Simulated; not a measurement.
# Pt2F: a trial structure relaxed, part 2 of 2

The task: take a trial cell of Pt2F to zero force and stress.

DFT PBE, scalar-relativistic, plane waves, PAW. Earlier steps stand in the parts before.

## Step 4: Relaxation on the finer mesh

The end of the coarse run is made exact in the group found at a tolerance of 0.06 Å and reduced to its primitive cell.

input.yaml

```yaml
crystal:
  lattice:
    - [0.0, 2.8508119794, 2.8508119794]
    - [2.8508119794, 0.0, 2.8508119794]
    - [2.8508119794, 2.8508119794, 0.0]
  atoms:
    - { symbol: Pt, position: [0.25, 0.25, 0.25] }
    - { symbol: Pt, position: [0.75, 0.75, 0.75] }
    - { symbol: F, position: [0.0, 0.0, 0.0] }
basis:
  ecutwfc: 420
kpoints:
  mp_grid: { grid: [14, 14, 14] }
hamiltonian:
  xc: pbe
scf:
  occupations: { method: gaussian, width: 0.1 }
output:
  forces: true
  stress: true
  eigenvalues: true
relax:
  adjacent_minimum: "off"
  f_tol: 0.01
  max_steps: 80
  cell: { stress_tol: 0.05 }
```

Run with:

```sh
dft run input.yaml --threads 1 --pin off --max-ram 2048MiB --backend cpu --events-out ev --progress --plain --runs-dir out
```

What it wrote:

```text
Warning: RAYON_NUM_THREADS=1 ignored (pool sized by the plan → 1); use --threads N
Engine: dft, aarch64-unknown-linux-gnu
Pseudopotentials: kind: paw
Pseudopotential: Pt, paw, valence charge 18, recommended cutoff 420 eV (normal), Pt.paw
Pseudopotential: F, paw, valence charge 7, recommended cutoff 420 eV (normal), F.paw
Functional definition: PBE
  parameter kappa = 0.804
  parameter beta = 0.06672455060314922
  exchange = pbe_x(kappa = kappa, mu = beta*pi^2/3)
  correlation = pbe_c(beta = beta)
Crystal: 3 atoms, lattice volume = 46.338 Å³
Basis set: ecut = 420 eV, 893 PW (Γ), exchange–correlation on 54×54×54 points (8 copies of the dense FFT grid, shifted against one another)
Bands: 26, of which v1, the nominal top of the filled ones, is band 22 counted from 1 (21 counted from 0)
Symmetry: 48 space group operations
Space group: Fm-3m (ITA 225), of the structure as read, at distance tolerance 3.6e-5 Å
k-points: 104 of 2744
Non-local potential: Pt, projectors of the file, l = 0: 3, l = 1: 2, l = 2: 2, l = 3: 1
Non-local potential: F, projectors of the file, l = 0: 2, l = 1: 2, l = 2: 1
PAW form: soft (Blöchl's): semilocal exchange-correlation on the pseudo side does not see the compensation charge
PAW one-centre angular grid: Pt, 590 points (default); XC on 64 Gauss nodes
PAW one-centre angular grid: F, 110 points (default); XC on 64 Gauss nodes
Initial density: superposition of atomic densities (neutral atoms: chi_scale 0, normalization atom), corrected by the library's trained network
Initial wavefunctions: pseudopotential atomic-orbital guess
Functional: x = pbe(κ = 0.804, μ = 0.2195149727645171), c = pbe(β = 0.06672455060314922)
SCF iter   1: F=—  HF=-25849.486744 eV  |F-HF|=—  |Δ(HF+E_count)|=         —  Δρ=9.85e-3  dr2=4.35e-2  ethr=1.77e-3  ⟨swp⟩=5.2  Hψ=9673  notcnv=0
preconditioner: auto → LDOS  [metal: Δε(μ)=0.002 eV  Ē_g=8.856 eV  σ=0.100 eV  W_gap=0.01  n_scr=14 (ndim 8)  ℏωp=28.3 eV  f_vac=0.012  D(μ)=7.65/eV (n_scr^D=136)  β→1.0]
SCF iter   2: F=—  HF=-25849.486075 eV  |F-HF|=—  |Δ(HF+E_count)|=   6.68e-4  Δρ=5.17e-3  dr2=1.51e-2  ethr=1.01e-4  ⟨swp⟩=1.0  Hψ=3536  notcnv=0
preconditioner: auto → Kerker (q_TF=auto, 2.695 Å⁻¹)  [metal: Δε(μ)=0.003 eV  Ē_g=8.854 eV  σ=0.100 eV  W_gap=0.02  n_scr=14 (ndim 8)  ℏωp=28.3 eV  f_vac=0.010  D(μ)=7.71/eV (n_scr^D=136)  β→0.5]
SCF iter   3: F=—  HF=-25849.483621 eV  |F-HF|=—  |Δ(HF+E_count)|=   2.45e-3  Δρ=2.00e-3  dr2=1.01e-3  ethr=3.52e-5  ⟨swp⟩=2.1  Hψ=3704  notcnv=0
SCF iter   4: F=—  HF=-25849.483532 eV  |F-HF|=—  |Δ(HF+E_count)|=   8.97e-5  Δρ=4.32e-4  dr2=1.04e-4  ethr=2.34e-6  ⟨swp⟩=2.0  Hψ=3440  notcnv=0
SCF iter   5: F=—  HF=-25849.483497 eV  |F-HF|=—  |Δ(HF+E_count)|=   3.48e-5  Δρ=8.52e-5  dr2=5.79e-6  ethr=2.42e-7  ⟨swp⟩=2.0  Hψ=3455  notcnv=0
SCF iter   6: F=—  HF=-25849.483461 eV  |F-HF|=—  |Δ(HF+E_count)|=   3.61e-5  Δρ=2.89e-5  dr2=4.91e-7  ethr=1.35e-8  ⟨swp⟩=2.5  Hψ=3976  notcnv=0
SCF iter   7: F=-25849.483461 eV  HF=-25849.483461 eV  |F-HF|=1.02e-8  |Δ(HF+E_count)|=   9.18e-8  Δρ=6.88e-6  dr2=2.27e-8  ethr=2.33e-10  ⟨swp⟩=5.0  Hψ=10024  notcnv=0
SCF 1 converged in 7 iterations: F = -25849.483461 eV  dr2 = 2.27e-8
relax step   1: F+E_penalty+E_count = -25849.48346084 eV  Δ(F+E_penalty+E_count) = +0.000e0 eV  max|allowed force component| = 1.234e-17 eV/Å  Δτ_max = 0.0000 Å  P = +0.232 GPa  Ω = 46.338 Å³  (7 SCF iters, dr2 threshold 1.00e-7 eV, accepted)
Crystal: 3 atoms, lattice volume = 46.473 Å³
Initial density: handed on by an earlier stage of this run
Initial wavefunctions: those handed on with the density
iter 1 solved again at ethr=3.49e-7 eV; its pass at ethr=3.10e-3 eV (dr2=1.50e-4 eV) is discarded
SCF iter   1: F=—  HF=-25849.483321 eV  |F-HF|=—  |Δ(HF+E_count)|=         —  Δρ=4.77e-4  dr2=1.44e-4  ethr=3.49e-7  ⟨swp⟩=2.2  Hψ=11959  notcnv=0
preconditioner: auto → Kerker (q_TF=auto, 2.693 Å⁻¹)  [metal: Δε(μ)=0.007 eV  Ē_g=8.799 eV  σ=0.100 eV  W_gap=0.04  n_scr=14 (ndim 8)  ℏωp=28.3 eV  f_vac=0.008  D(μ)=7.80/eV (n_scr^D=136)]
SCF iter   2: F=—  HF=-25849.483307 eV  |F-HF|=—  |Δ(HF+E_count)|=   1.37e-5  Δρ=2.34e-4  dr2=4.61e-5  ethr=3.35e-7  ⟨swp⟩=1.0  Hψ=2705  notcnv=0
SCF iter   3: F=—  HF=-25849.483245 eV  |F-HF|=—  |Δ(HF+E_count)|=   6.18e-5  Δρ=5.77e-5  dr2=3.51e-6  ethr=1.07e-7  ⟨swp⟩=1.0  Hψ=2707  notcnv=0
SCF iter   4: F=—  HF=-25849.483244 eV  |F-HF|=—  |Δ(HF+E_count)|=   1.02e-6  Δρ=1.62e-5  dr2=1.59e-7  ethr=8.15e-9  ⟨swp⟩=1.2  Hψ=2737  notcnv=0
iter 5 did not close the SCF: its close was put off for the readings that it lacked (scf_convergence_deferred on its scf_iter line)
SCF iter   5: F=-25849.483244 eV  HF=-25849.483244 eV  |F-HF|=6.72e-9  |Δ(HF+E_count)|=   2.69e-8  Δρ=4.74e-6  dr2=1.39e-8  ethr=3.70e-10  ⟨swp⟩=2.5  Hψ=3714  notcnv=0
SCF iter   6: F=-25849.483244 eV  HF=-25849.483244 eV  |F-HF|=1.06e-10  |Δ(HF+E_count)|=   8.82e-9  Δρ=1.19e-6  dr2=6.67e-10  ethr=3.24e-11  ⟨swp⟩=2.0  Hψ=8526  notcnv=0
SCF 2 converged in 6 iterations: F = -25849.483244 eV  dr2 = 6.67e-10
relax step   2: F+E_penalty+E_count = -25849.48324399 eV  Δ(F+E_penalty+E_count) = +2.168e-4 eV  max|allowed force component| = 1.141e-16 eV/Å  Δτ_max = 0.0000 Å  P = -0.166 GPa  Ω = 46.473 Å³  energy of the carried Pulay correction = -2.441e-4 eV  (6 SCF iters, dr2 threshold 1.34e-7 eV, accepted)
Crystal: 3 atoms, lattice volume = 46.417 Å³
iter 1 solved again at ethr=5.92e-8 eV; its pass at ethr=3.10e-3 eV (dr2=2.55e-5 eV) is discarded
SCF iter   1: F=—  HF=-25849.483422 eV  |F-HF|=—  |Δ(HF+E_count)|=         —  Δρ=1.95e-4  dr2=2.43e-5  ethr=5.92e-8  ⟨swp⟩=2.1  Hψ=11954  notcnv=0
preconditioner: auto → Kerker (q_TF=auto, 2.694 Å⁻¹)  [metal: Δε(μ)=0.004 eV  Ē_g=8.811 eV  σ=0.100 eV  W_gap=0.02  n_scr=14 (ndim 8)  ℏωp=28.3 eV  f_vac=0.008  D(μ)=7.79/eV (n_scr^D=136)]
SCF iter   2: F=—  HF=-25849.483377 eV  |F-HF|=—  |Δ(HF+E_count)|=   4.51e-5  Δρ=9.78e-5  dr2=8.01e-6  ethr=5.66e-8  ⟨swp⟩=1.0  Hψ=2704  notcnv=0
SCF iter   3: F=—  HF=-25849.483375 eV  |F-HF|=—  |Δ(HF+E_count)|=   1.80e-6  Δρ=2.31e-5  dr2=5.42e-7  ethr=1.86e-8  ⟨swp⟩=1.0  Hψ=2706  notcnv=0
iter 4 did not close the SCF: its close was put off for the readings that it lacked (scf_convergence_deferred on its scf_iter line)
SCF iter   4: F=-25849.483375 eV  HF=-25849.483375 eV  |F-HF|=2.74e-9  |Δ(HF+E_count)|=   1.62e-7  Δρ=6.41e-6  dr2=2.50e-8  ethr=1.26e-9  ⟨swp⟩=1.2  Hψ=2774  notcnv=0
iter 5 did not close the SCF: its close was put off for the readings that it lacked (scf_convergence_deferred on its scf_iter line)
SCF iter   5: F=-25849.483375 eV  HF=-25849.483375 eV  |F-HF|=1.07e-9  |Δ(HF+E_count)|=   4.12e-9  Δρ=1.96e-6  dr2=2.28e-9  ethr=5.80e-11  ⟨swp⟩=2.5  Hψ=3731  notcnv=0
SCF iter   6: F=-25849.483375 eV  HF=-25849.483375 eV  |F-HF|=2.91e-11  |Δ(HF+E_count)|=   1.45e-9  Δρ=6.30e-7  dr2=1.95e-10  ethr=5.30e-12  ⟨swp⟩=1.6  Hψ=7237  notcnv=0
SCF 3 converged in 6 iterations: F = -25849.483375 eV  dr2 = 1.95e-10
relax step   3: F+E_penalty+E_count = -25849.48337527 eV  Δ(F+E_penalty+E_count) = -1.313e-4 eV  max|allowed force component| = 1.187e-16 eV/Å  Δτ_max = 0.0000 Å  P = -0.001 GPa  Ω = 46.417 Å³  energy of the carried Pulay correction = -1.423e-4 eV  (6 SCF iters, dr2 threshold 6.87e-8 eV, accepted)
Initial wavefunctions: pseudopotential atomic-orbital guess (no wavefunctions were taken with the density)
iter 1 solved again at ethr=1.93e-8 eV; its pass at ethr=3.10e-3 eV (dr2=8.32e-6 eV) is discarded
SCF iter   1: F=—  HF=-25849.483589 eV  |F-HF|=—  |Δ(HF+E_count)|=         —  Δρ=1.61e-5  dr2=2.43e-8  ethr=1.93e-8  ⟨swp⟩=3.7  Hψ=17955  notcnv=0
preconditioner: auto → Kerker (q_TF=auto, 2.694 Å⁻¹)  [metal: Δε(μ)=0.004 eV  Ē_g=8.812 eV  σ=0.100 eV  W_gap=0.02  n_scr=14 (ndim 8)  ℏωp=28.3 eV  f_vac=0.008  D(μ)=7.79/eV (n_scr^D=136)]
SCF iter   2: F=—  HF=-25849.483546 eV  |F-HF|=—  |Δ(HF+E_count)|=   4.30e-5  Δρ=6.54e-6  dr2=3.38e-9  ethr=5.65e-11  ⟨swp⟩=2.3  Hψ=4674  notcnv=0
SCF iter   3: F=—  HF=-25849.483546 eV  |F-HF|=—  |Δ(HF+E_count)|=   1.81e-9  Δρ=2.54e-6  dr2=7.85e-10  ethr=7.87e-12  ⟨swp⟩=2.2  Hψ=3228  notcnv=0
SCF iter   4: F=—  HF=-25849.483546 eV  |F-HF|=—  |Δ(HF+E_count)|=  3.27e-10  Δρ=4.94e-7  dr2=7.93e-11  ethr=1.83e-12  ⟨swp⟩=1.9  Hψ=2921  notcnv=0
iter 5 did not close the SCF: its close was put off for the readings that it lacked (scf_convergence_deferred on its scf_iter line)
SCF iter   5: F=-25849.483546 eV  HF=-25849.483546 eV  |F-HF|=0.00e0  |Δ(HF+E_count)|=  7.28e-12  Δρ=1.52e-7  dr2=1.25e-11  ethr=1.00e-12  ⟨swp⟩=1.0  Hψ=2704  notcnv=0
iter 6 did not close the SCF: its close was put off for the readings that it lacked (scf_convergence_deferred on its scf_iter line)
SCF iter   6: F=-25849.483546 eV  HF=-25849.483546 eV  |F-HF|=0.00e0  |Δ(HF+E_count)|=  7.28e-12  Δρ=3.74e-8  dr2=3.80e-13  ethr=1.00e-12  ⟨swp⟩=1.0  Hψ=2704  notcnv=0
iter 7 did not close the SCF: its close was put off for the readings that it lacked (scf_convergence_deferred on its scf_iter line)
SCF iter   7: F=-25849.483546 eV  HF=-25849.483546 eV  |F-HF|=0.00e0  |Δ(HF+E_count)|=    0.00e0  Δρ=2.46e-8  dr2=1.51e-13  ethr=1.00e-12  ⟨swp⟩=1.0  Hψ=2704  notcnv=0
iter 8 did not close the SCF: its close was put off for the readings that it lacked (scf_convergence_deferred on its scf_iter line)
SCF iter   8: F=-25849.483546 eV  HF=-25849.483546 eV  |F-HF|=0.00e0  |Δ(HF+E_count)|=  3.64e-12  Δρ=5.84e-9  dr2=1.05e-14  ethr=1.00e-12  ⟨swp⟩=1.0  Hψ=2704  notcnv=0
SCF iter   9: F=-25849.483546 eV  HF=-25849.483546 eV  |F-HF|=1.46e-11  |Δ(HF+E_count)|=  1.09e-11  Δρ=4.42e-10  dr2=7.95e-17  ethr=1.00e-12  ⟨swp⟩=2.0  Hψ=7134  notcnv=0
SCF 4 converged in 9 iterations: F = -25849.483546 eV  dr2 = 7.95e-17
relax step   4: F+E_penalty+E_count = -25849.48354611 eV  Δ(F+E_penalty+E_count) = -1.708e-4 eV  max|allowed force component| = 9.714e-17 eV/Å  Δτ_max = 0.0000 Å  P = +0.005 GPa  Ω = 46.417 Å³  stress off target by 4.89e-3 GPa  SCF on the basis re-selected at this cell (its energy is not comparable with the rows above)  (9 SCF iters)
basis re-selected at this cell: Δ(F+E_penalty+E_count) = -1.708e-4 eV, ΔP = +0.006 GPa vs the last step (what re-selecting the basis moved, of the pressure what is left beyond the Pulay correction that the steps carried, after the strain that the cell walked since its last selection, with what the two solves' SCF thresholds leave and, on support functions, any second-order correction that the steps lacked; it is no measure of the basis error at this ecutwfc). This SCF's stress stands 4.89e-3 GPa from its target on what of the cell is left free (relax.cell.stress_tol is 5.00e-2 GPa) and its largest allowed force component is 9.71e-17 eV/Å (relax.f_tol is 1.00e-2 eV/Å): within both
SCF converged after 9 iterations
Free energy (F): -25849.483546 eV
Harris-Foulkes:  -25849.483546 eV  (|F-HF|=1.46e-11)
Internal energy: -25849.444609 eV  (E = F + TS)
E sigma→0 (E₀):  -25849.464078 eV
Entropy (-TS):   -0.038937 eV (-12.979 meV/atom)
Fermi energy:    14.721199 eV
--- Per-component energies (eV) ---
  E_band       = -492.402283
  E_kinetic    = 1477.965242
  E_local      = -4223.740476  (includes V_loc(G=0)·N_el)
  E_nonlocal   = 478.021069
  E_hartree    = 1560.049684
  E_xc         = -598.302514
  E_vxc        = -701.079554  (∫ρ·V_xc dr)
  E_paw        = -19109.079191  (= ΣΔE_a)
  E_vpaw       = -643.670294  (= ΣTr[D̂ρ^β])
  E_aug_tail   = 0.002362  (compensation charges beyond the density's cutoff)
  E_ewald      = -5434.360786
  E_smearing   = -0.038937  (= −TS)
  E_closure    = 0.000000  (closes the sum)
  Σ components = -25849.483546   (vs F -25849.483546, Δ=0.00e0)
--- Forces (eV/Å), atoms counted from 1 ---
  atom   1  Pt     0.00000000     0.00000000     0.00000000
  atom   2  Pt    -0.00000000    -0.00000000    -0.00000000
  atom   3  F     -0.00000000     0.00000000     0.00000000
  max |Σ_I F_I| component: 2.78e-17 eV/Å
--- Stress (GPa, compression-positive) ---
        0.004895       0.000000       0.000000
        0.000000       0.004895       0.000000
        0.000000       0.000000       0.004895
  P = ⅓ Tr σ = 0.0049 GPa (0.049 kbar)
--- Band table (eV; the first three rows and the last of 104) ---
  k-point 0: bands = ["-82.6756", "-82.6538", "-36.9743", "-36.9743", "-36.9743", "-36.8269", "-36.8269", "-36.8269", "-8.7857", "8.3073", "8.3073", "8.3073", "9.6349", "10.6169", "10.6169", "13.6872", "13.6872", "13.6872", "14.6809", "14.6809", "14.6809", "15.8706", "15.8706", "22.6829", "22.6829", "22.6829"]
  k-point 1: bands = ["-82.6753", "-82.6541", "-36.9727", "-36.9725", "-36.9725", "-36.8290", "-36.8288", "-36.8288", "-8.7825", "8.2264", "8.3253", "8.3253", "9.8437", "10.6607", "10.6607", "13.5565", "13.6702", "13.6702", "14.6730", "14.6730", "14.7370", "15.7406", "15.7406", "22.0064", "22.8412", "22.8412"]
  k-point 2: bands = ["-82.6745", "-82.6549", "-36.9678", "-36.9672", "-36.9672", "-36.8351", "-36.8344", "-36.8344", "-8.7733", "8.0946", "8.3775", "8.3775", "10.3493", "10.7914", "10.7914", "13.2652", "13.6178", "13.6178", "14.6525", "14.6525", "14.8100", "15.3910", "15.3910", "20.7109", "23.2672", "23.2672"]
  k-point 103: bands = ["-82.6654", "-82.6638", "-37.0035", "-36.9991", "-36.9225", "-36.8826", "-36.8067", "-36.8036", "-8.7018", "8.1488", "8.4805", "9.0601", "11.4394", "11.4449", "11.7191", "12.7271", "13.0279", "13.3134", "13.9751", "14.2329", "14.2742", "14.5867", "18.6835", "18.8031", "18.8797", "19.7092"]
--- Relaxed structure (3 steps of the walk, 3 accepted, 1 SCFs on fresh bases) ---
  F+E_penalty+E_count = -25849.48354611 eV   max|allowed force component| = 9.714e-17 eV/Å   (the final SCF, on the basis selected at the relaxed cell)
  cell:  # Å, volume = 46.4166 Å³
    - [-1.648034391889667e-34, 2.852426694696021, 2.852426694696021]
    - [2.852426694696021, -5.73229353700754e-35, 2.852426694696021]
    - [2.852426694696021, 2.852426694696021, -3.304030302580734e-34]
  atoms:
    - { symbol: Pt, position: [0.25, 0.25, 0.25] }
    - { symbol: Pt, position: [0.75, 0.75, 0.75] }
    - { symbol: F, position: [8.317838797531497e-35, -5.250786931058263e-35, -6.055668133110752e-35] }
```

It took 45 s on 1 thread of Arm Neoverse N1, shared host; peak memory 0.38 GiB.

Step by step:

```
step  E - E(step 1) (eV/cell)  largest force component (eV/Å)  pressure (GPa)  volume (Å³)
   1                   0.0000                          0.0000            0.23        46.34
   2                   0.0002                          0.0000           -0.17        46.47
   3                   0.0001                          0.0000            0.00        46.42
   4                  -0.0001                          0.0000            0.00        46.42
```

Step 1 is the start. Step 4 repeats the geometry before it on a plane-wave basis chosen anew for that cell, so its energy need not be comparable with the rows above.

Lengths and angles in the start's conventional setting:

|  | before | after | change |
| --- | --- | --- | --- |
| a (Å) | 5.702 | 5.705 | +0.1 % |
| b (Å) | 5.702 | 5.705 | +0.1 % |
| c (Å) | 5.702 | 5.705 | +0.1 % |
| volume (Å³/atom) | 15.45 | 15.47 | +0.2 % |
| shortest distance (Å) | 2.469 | 2.470 | +0.1 % |
| space group (0.01 Å) | Fm-3m | Fm-3m | same |

The run keeps the 48 symmetry operations of the start, so it could not have lowered the symmetry.

## Step 5: Changed: ecutrho_ratio 12

input.yaml

```yaml
crystal:
  lattice:
    - [0.0, 2.8524266947, 2.8524266947]
    - [2.8524266947, 0.0, 2.8524266947]
    - [2.8524266947, 2.8524266947, 0.0]
  atoms:
    - { symbol: Pt, position: [0.25, 0.25, 0.25] }
    - { symbol: Pt, position: [0.75, 0.75, 0.75] }
    - { symbol: F, position: [0.0, 0.0, 0.0] }
basis:
  ecutwfc: 420
  ecutrho_ratio: 12
kpoints:
  mp_grid: { grid: [14, 14, 14] }
hamiltonian:
  xc: pbe
scf:
  occupations: { method: gaussian, width: 0.1 }
output:
  forces: true
  eigenvalues: true
  stress: true
```

Run with:

```sh
dft run input.yaml --threads 1 --pin off --max-ram 2048MiB --backend cpu --events-out ev --progress --plain --runs-dir out
```

What it wrote:

```text
Warning: RAYON_NUM_THREADS=1 ignored (pool sized by the plan → 1); use --threads N
[... 9 set-up lines as earlier in the session ...]
Crystal: 3 atoms, lattice volume = 46.417 Å³
Basis set: ecut = 420 eV, 893 PW (Γ), exchange–correlation on 96×96×96 points (8 copies of the dense FFT grid, shifted against one another)
Bands: 26, of which v1, the nominal top of the filled ones, is band 22 counted from 1 (21 counted from 0)
[... 2 set-up lines as earlier in the session ...]
k-points: 104 of 2744
[... 8 set-up lines as earlier in the session ...]
SCF iter   1: F=—  HF=-25849.486880 eV  |F-HF|=—  |Δ(HF+E_count)|=         —  Δρ=9.87e-3  dr2=4.36e-2  ethr=1.77e-3  ⟨swp⟩=5.2  Hψ=9673  notcnv=0
preconditioner: auto → LDOS  [metal: Δε(μ)=0.002 eV  Ē_g=8.844 eV  σ=0.100 eV  W_gap=0.01  n_scr=14 (ndim 8)  ℏωp=28.3 eV  f_vac=0.013  D(μ)=7.67/eV (n_scr^D=136)  β→1.0]
SCF iter   2: F=—  HF=-25849.486147 eV  |F-HF|=—  |Δ(HF+E_count)|=   7.33e-4  Δρ=5.19e-3  dr2=1.52e-2  ethr=1.01e-4  ⟨swp⟩=1.0  Hψ=3536  notcnv=0
preconditioner: auto → Kerker (q_TF=auto, 2.694 Å⁻¹)  [metal: Δε(μ)=0.003 eV  Ē_g=8.842 eV  σ=0.100 eV  W_gap=0.02  n_scr=14 (ndim 8)  ℏωp=28.3 eV  f_vac=0.010  D(μ)=7.73/eV (n_scr^D=136)  β→0.5]
SCF iter   3: F=—  HF=-25849.483709 eV  |F-HF|=—  |Δ(HF+E_count)|=   2.44e-3  Δρ=2.00e-3  dr2=1.01e-3  ethr=3.53e-5  ⟨swp⟩=2.1  Hψ=3675  notcnv=0
SCF iter   4: F=—  HF=-25849.483584 eV  |F-HF|=—  |Δ(HF+E_count)|=   1.25e-4  Δρ=4.26e-4  dr2=1.01e-4  ethr=2.35e-6  ⟨swp⟩=2.0  Hψ=3445  notcnv=0
SCF iter   5: F=—  HF=-25849.483549 eV  |F-HF|=—  |Δ(HF+E_count)|=   3.51e-5  Δρ=8.28e-5  dr2=5.44e-6  ethr=2.36e-7  ⟨swp⟩=2.0  Hψ=3468  notcnv=0
SCF iter   6: F=—  HF=-25849.483552 eV  |F-HF|=—  |Δ(HF+E_count)|=   2.52e-6  Δρ=2.76e-5  dr2=4.58e-7  ethr=1.27e-8  ⟨swp⟩=2.2  Hψ=3791  notcnv=0
SCF iter   7: F=-25849.483552 eV  HF=-25849.483552 eV  |F-HF|=1.06e-8  |Δ(HF+E_count)|=   8.62e-8  Δρ=6.62e-6  dr2=2.22e-8  ethr=2.33e-10  ⟨swp⟩=5.2  Hψ=10264  notcnv=0
SCF 1 converged in 7 iterations: F = -25849.483552 eV  dr2 = 2.22e-8
SCF converged after 7 iterations
Free energy (F): -25849.483552 eV
Harris-Foulkes:  -25849.483552 eV  (|F-HF|=1.06e-8)
Internal energy: -25849.444615 eV  (E = F + TS)
E sigma→0 (E₀):  -25849.464083 eV
Entropy (-TS):   -0.038937 eV (-12.979 meV/atom)
Fermi energy:    14.721127 eV
--- Per-component energies (eV) ---
  E_band       = -492.405635
  E_kinetic    = 1477.966522
  E_local      = -4223.744053  (includes V_loc(G=0)·N_el)
  E_nonlocal   = 478.022623
  E_hartree    = 1560.053712
  E_xc         = -598.302577
  E_vxc        = -701.079574  (∫ρ·V_xc dr)
  E_paw        = -19109.080052  (= ΣΔE_a)
  E_vpaw       = -643.671044  (= ΣTr[D̂ρ^β])
  E_aug_tail   = -0.000004  (compensation charges beyond the density's cutoff)
  E_ewald      = -5434.360786
  E_smearing   = -0.038937  (= −TS)
  E_closure    = 0.000000  (closes the sum)
  Σ components = -25849.483552   (vs F -25849.483552, Δ=0.00e0)
--- Forces (eV/Å), atoms counted from 1 ---
  atom   1  Pt    -0.00000000     0.00000000     0.00000000
  atom   2  Pt     0.00000000    -0.00000000    -0.00000000
  atom   3  F     -0.00000000    -0.00000000    -0.00000000
  max |Σ_I F_I| component: 3.70e-17 eV/Å
--- Stress (GPa, compression-positive) ---
        0.005023       0.000000      -0.000000
       -0.000000       0.005023      -0.000000
        0.000000       0.000000       0.005023
  P = ⅓ Tr σ = 0.0050 GPa (0.050 kbar)
--- Band table (eV; the first three rows and the last of 104) ---
  k-point 0: bands = ["-82.6757", "-82.6539", "-36.9744", "-36.9744", "-36.9744", "-36.8270", "-36.8270", "-36.8270", "-8.7858", "8.3072", "8.3072", "8.3072", "9.6349", "10.6168", "10.6168", "13.6872", "13.6872", "13.6872", "14.6808", "14.6808", "14.6808", "15.8705", "15.8705", "22.6829", "22.6829", "22.6829"]
  k-point 1: bands = ["-82.6754", "-82.6542", "-36.9728", "-36.9726", "-36.9726", "-36.8290", "-36.8289", "-36.8289", "-8.7825", "8.2263", "8.3252", "8.3252", "9.8437", "10.6606", "10.6606", "13.5564", "13.6701", "13.6701", "14.6729", "14.6729", "14.7369", "15.7405", "15.7405", "22.0064", "22.8412", "22.8412"]
  k-point 2: bands = ["-82.6746", "-82.6550", "-36.9679", "-36.9673", "-36.9673", "-36.8351", "-36.8345", "-36.8345", "-8.7734", "8.0945", "8.3774", "8.3774", "10.3492", "10.7913", "10.7913", "13.2652", "13.6178", "13.6178", "14.6524", "14.6524", "14.8099", "15.3909", "15.3909", "20.7109", "23.2672", "23.2672"]
  k-point 103: bands = ["-82.6655", "-82.6639", "-37.0036", "-36.9992", "-36.9226", "-36.8826", "-36.8068", "-36.8037", "-8.7018", "8.1488", "8.4804", "9.0600", "11.4393", "11.4448", "11.7190", "12.7270", "13.0278", "13.3133", "13.9751", "14.2328", "14.2742", "14.5866", "18.6834", "18.8031", "18.8797", "19.7091"]
```

Run time: 10 s. Hardware: 1 thread of Arm Neoverse N1, shared host; peak memory 0.46 GiB.

```tsv
run	ending	energy change	pressure (GPa)	gap (eV)	force (eV/Å)	cycles	time
step 4	converged	0	0.0	0.00	0.00	-	45 s
variant	converged	0.0 meV/atom	0.0	0.00	0.00	7	10 s
```

Changing the numerical grids hardly moves the energy: 0.0 meV/atom.

## Step 6: Outcome

The summary covers parts 1 to 2. Changes of volume or cell count from the first structure of part 1.

```
                                                              quantity                                                                      value
                                symmetry at the end (tolerance 0.05 Å)                                                space group Fm-3m (No. 225)
                                                     conventional cell  a = 5.705 Å, b = 5.705 Å, c = 5.705 Å, α = 90.00°, β = 90.00°, γ = 90.00°
                                                                volume                                                              15.47 Å³/atom
energy over the elements (uncorrected; H, N, O, F and Cl as molecules)                                                              +0.72 eV/atom
                                                       gap on the mesh                                                               none (metal)
```

The space group Fm-3m (No. 225) is kept, and the volume per atom grows by 8.0 % from the first guess. With a positive formation energy it can't be a ground state. No finished test with a distortion of lower symmetry is shown, so the end may be a saddle point. Spin-orbit coupling is left out for Pt. The final runs have no spin polarisation, so no magnetic state was tried and one may lie lower.
